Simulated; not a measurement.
# MgMe(SeMe) (C₂H₆MgSe): trial inputs and their diagnosis

4 inputs were typed for MgMe(SeMe) (C₂H₆MgSe). Each is run as it stands; the log then has to tell whether the result can be used.

Computed with an electronic-structure code, Gaussian basis. Level: the settings change from run to run.

## (1) The geometry

The geometry comes from an earlier relaxation with PBE0-D4/def2-SVP; it is a stationary point, not always the lowest conformer.

10 atoms, charge 0, spin multiplicity 1.

Atoms are counted from 1 here; the program's logs count them from 0.

Bond lengths: Mg1–C2 2.088 Å, Mg1–Se6 2.443 Å, C2–H3 1.103 Å, C2–H4 1.103 Å, C2–H5 1.104 Å, Se6–C7 1.972 Å, C7–H8 1.098 Å, C7–H9 1.098 Å, C7–H10 1.098 Å. Angles: C2–Mg1–Se6 179.6°, Mg1–C2–H3 111.9°, Mg1–C2–H4 111.8°, Mg1–C2–H5 111.5°, H3–C2–H4 107.2°, H3–C2–H5 107.1°, H4–C2–H5 107.0°, Mg1–Se6–C7 99.1°, Se6–C7–H8 111.7°, Se6–C7–H9 106.5°, Se6–C7–H10 111.5°, H8–C7–H9 108.4°, H8–C7–H10 110.1°, H9–C7–H10 108.5°.

## (2) Try 1

Contents of in.yaml:

```yaml
crystal:
  periodic: [false, false, false]
  atoms:
    - {symbol: Mg, position_ang: [0.251920, -0.921410, 0.189862]}
    - {symbol: C, position_ang: [0.492594, -1.390404, 2.210409]}
    - {symbol: H, position_ang: [-0.475938, -1.461788, 2.733919]}
    - {symbol: H, position_ang: [1.094177, -0.631459, 2.739071]}
    - {symbol: H, position_ang: [1.005024, -2.358763, 2.342388]}
    - {symbol: Se, position_ang: [-0.027284, -0.387522, -2.177187]}
    - {symbol: C, position_ang: [-0.513749, 1.515934, -2.011004]}
    - {symbol: H, position_ang: [-1.424513, 1.652336, -1.413700]}
    - {symbol: H, position_ang: [-0.709993, 1.877094, -3.029080]}
    - {symbol: H, position_ang: [0.307771, 2.105983, -1.584669]}
basis:
  gaussian: {orbitals: def2-mTZVPP, fitting: {mean_field: cc-pVTZ-jkfit}}
hamiltonian: {xc: {name: PBEsol}}
scf: {lower_state_search: full}
```

Run with:

```console
dft run in.yaml --threads 4 --pin off --events-out ev --progress --plain --max-ram 3916MiB
```

The log of the run:

```text
Functional definition: PBEsol
  name "PBEsol"
  cite "Perdew et al., Phys. Rev. Lett. 100, 136406 (2008) doi:10.1103/PhysRevLett.100.136406"
  cite "Perdew, Burke & Ernzerhof, Phys. Rev. Lett. 77, 3865 (1996) doi:10.1103/PhysRevLett.77.3865"
  parent pbesol
  exchange = pbesol_x
  correlation = pbesol_c
Error: <dir> the basis set cc-pVTZ-JKFIT has no functions for Mg
```

It took 0.05 s on 4 threads of Arm Neoverse V2, shared host.

**Diagnosis.** Refused before any calculation. The fitting set named has no entry for an element of this molecule. Cure: leave the fitting key out, or name a set that covers all elements and suits the basis.

## (3) Try 2

Contents of in.yaml:

```yaml
crystal:
  periodic: [false, false, false]
  atoms:
    - {symbol: Mg, position_ang: [0.264125, -0.960756, 0.192826]}
    - {symbol: C, position_ang: [0.491337, -1.383863, 2.180607]}
    - {symbol: H, position_ang: [-0.439364, -1.403511, 2.754833]}
    - {symbol: H, position_ang: [1.100467, -0.568358, 2.744647]}
    - {symbol: H, position_ang: [1.011390, -2.411616, 2.347450]}
    - {symbol: Se, position_ang: [-0.045762, -0.434035, -2.157873]}
    - {symbol: C, position_ang: [-0.514365, 1.500359, -1.978248]}
    - {symbol: H, position_ang: [-1.440058, 1.626333, -1.319352]}
    - {symbol: H, position_ang: [-0.723040, 1.902466, -2.966307]}
    - {symbol: H, position_ang: [0.321684, 2.164764, -1.584802]}
basis:
  gaussian: {orbitals: cc-pVDZ, nuclear_model: gaussian}
hamiltonian: {xc: {name: revPBE0}, dispersion: d4}
scf: {max_iter: 3}
```

Same command.

The log of the run:

```text
Error: invalid value for `basis.gaussian`: such a run doesn't read scf.max_iter; remove what it names
```

Wall time 0.05 s (4 threads of Arm Neoverse V2, shared host).

What is wrong: The program refused the input. The input holds a key that doesn't belong there. Its coordinates are also moved off the relaxed structure (shortest distance 1.09 Å, against 1.10 Å), and have to be restored too. Cure: remove the key, or spell it as the input reference has it.

## (4) Try 3

Contents of in.yaml:

```yaml
crystal:
  periodic: [false, false, false]
  atoms:
    - {symbol: Mg, position_ang: [0.324915, -0.883669, 0.040646]}
    - {symbol: C, position_ang: [0.515995, -1.506318, 2.092959]}
    - {symbol: H, position_ang: [-0.343004, -1.704772, 2.867218]}
    - {symbol: H, position_ang: [1.246980, -0.613848, 2.819968]}
    - {symbol: H, position_ang: [1.358674, -2.465469, 2.646094]}
    - {symbol: Se, position_ang: [0.105150, -0.399291, -2.169486]}
    - {symbol: C, position_ang: [-0.636148, 1.293236, -1.944012]}
    - {symbol: H, position_ang: [-1.444930, 1.607057, -1.439053]}
    - {symbol: H, position_ang: [-0.755605, 1.864205, -2.860949]}
    - {symbol: H, position_ang: [0.429244, 1.707191, -1.508075]}
basis:
  gaussian: {orbitals: def2-mTZVP}
magnetization: {spin_polarized: true, initial_magnetization: 1}
hamiltonian: {xc: {name: B3LYP5}}
scf: {omitted_lower_state_checks: [starts]}
```

The command is unchanged.

The log of the run:

```text
Error: a molecule whose nuclei and cores have a total charge of 64 cannot have a net charge of 0 together with 1 unpaired electrons
```

Run time: 0.05 s. Hardware: 4 threads of Arm Neoverse V2, shared host.

**Diagnosis.** The program refused the input. The number of unpaired electrons doesn't fit the electron count. Its coordinates are also moved off the relaxed structure (shortest distance 1.00 Å, against 1.10 Å), and have to be restored too. Cure: make charge and initial_magnetization agree: an even electron count takes an even number of unpaired electrons.

## (5) Try 4

Contents of in.yaml:

```yaml
crystal:
  periodic: [false, false, false]
  atoms:
    - {symbol: Mg, position_ang: [0.251920, -0.921410, 0.189862]}
    - {symbol: C, position_ang: [0.492594, -1.390404, 2.210409]}
    - {symbol: H, position_ang: [-0.475938, -1.461788, 2.733919]}
    - {symbol: H, position_ang: [1.094177, -0.631459, 2.739071]}
    - {symbol: H, position_ang: [1.005024, -2.358763, 2.342388]}
    - {symbol: Se, position_ang: [-0.027284, -0.387522, -2.177187]}
    - {symbol: C, position_ang: [-0.513749, 1.515934, -2.011004]}
    - {symbol: H, position_ang: [-1.424513, 1.652336, -1.413700]}
    - {symbol: H, position_ang: [-0.709993, 1.877094, -3.029080]}
    - {symbol: H, position_ang: [0.307771, 2.105983, -1.584669]}
basis:
  gaussian: {orbitals: def2-SVP}
hamiltonian: {xc: {name: PBE}}
correlation: {method: rpa}
md: {timestep: 2 fs, n_steps: 15, ensemble: nvt_nose_hoover, temperature: 300, initial_velocities: maxwell_boltzmann, seed: 970}
scf: {omitted_lower_state_checks: [starts]}
```

The command is unchanged.

The log of the run:

```text
Error: forces are implemented only for Hartree–Fock and Kohn–Sham states of molecules, for MP2, coupled cluster and FCI on these and for active spaces without a correction or with SC-NEVPT2: ask for no forces
```

Run time: 0.05 s. Hardware: 4 threads of Arm Neoverse V2, shared host.

What is wrong: The program refused the input. The last message tells what the program can't do with this input.

## (6) How the tries ended

```
try               level    ended                                                               cause    time
  1  PBEsol/def2-mTZVPP  refused  the fitting set named has no entry for an element of this molecule  0.05 s
  2     revPBE0/cc-pVDZ  refused                     the input holds a key that doesn't belong there  0.05 s
  3   B3LYP5/def2-mTZVP  refused     the number of unpaired electrons doesn't fit the electron count  0.05 s
  4        RPA/def2-SVP  refused                                                     see the message  0.05 s
```

4 refused. A refusal costs next to no computing time.
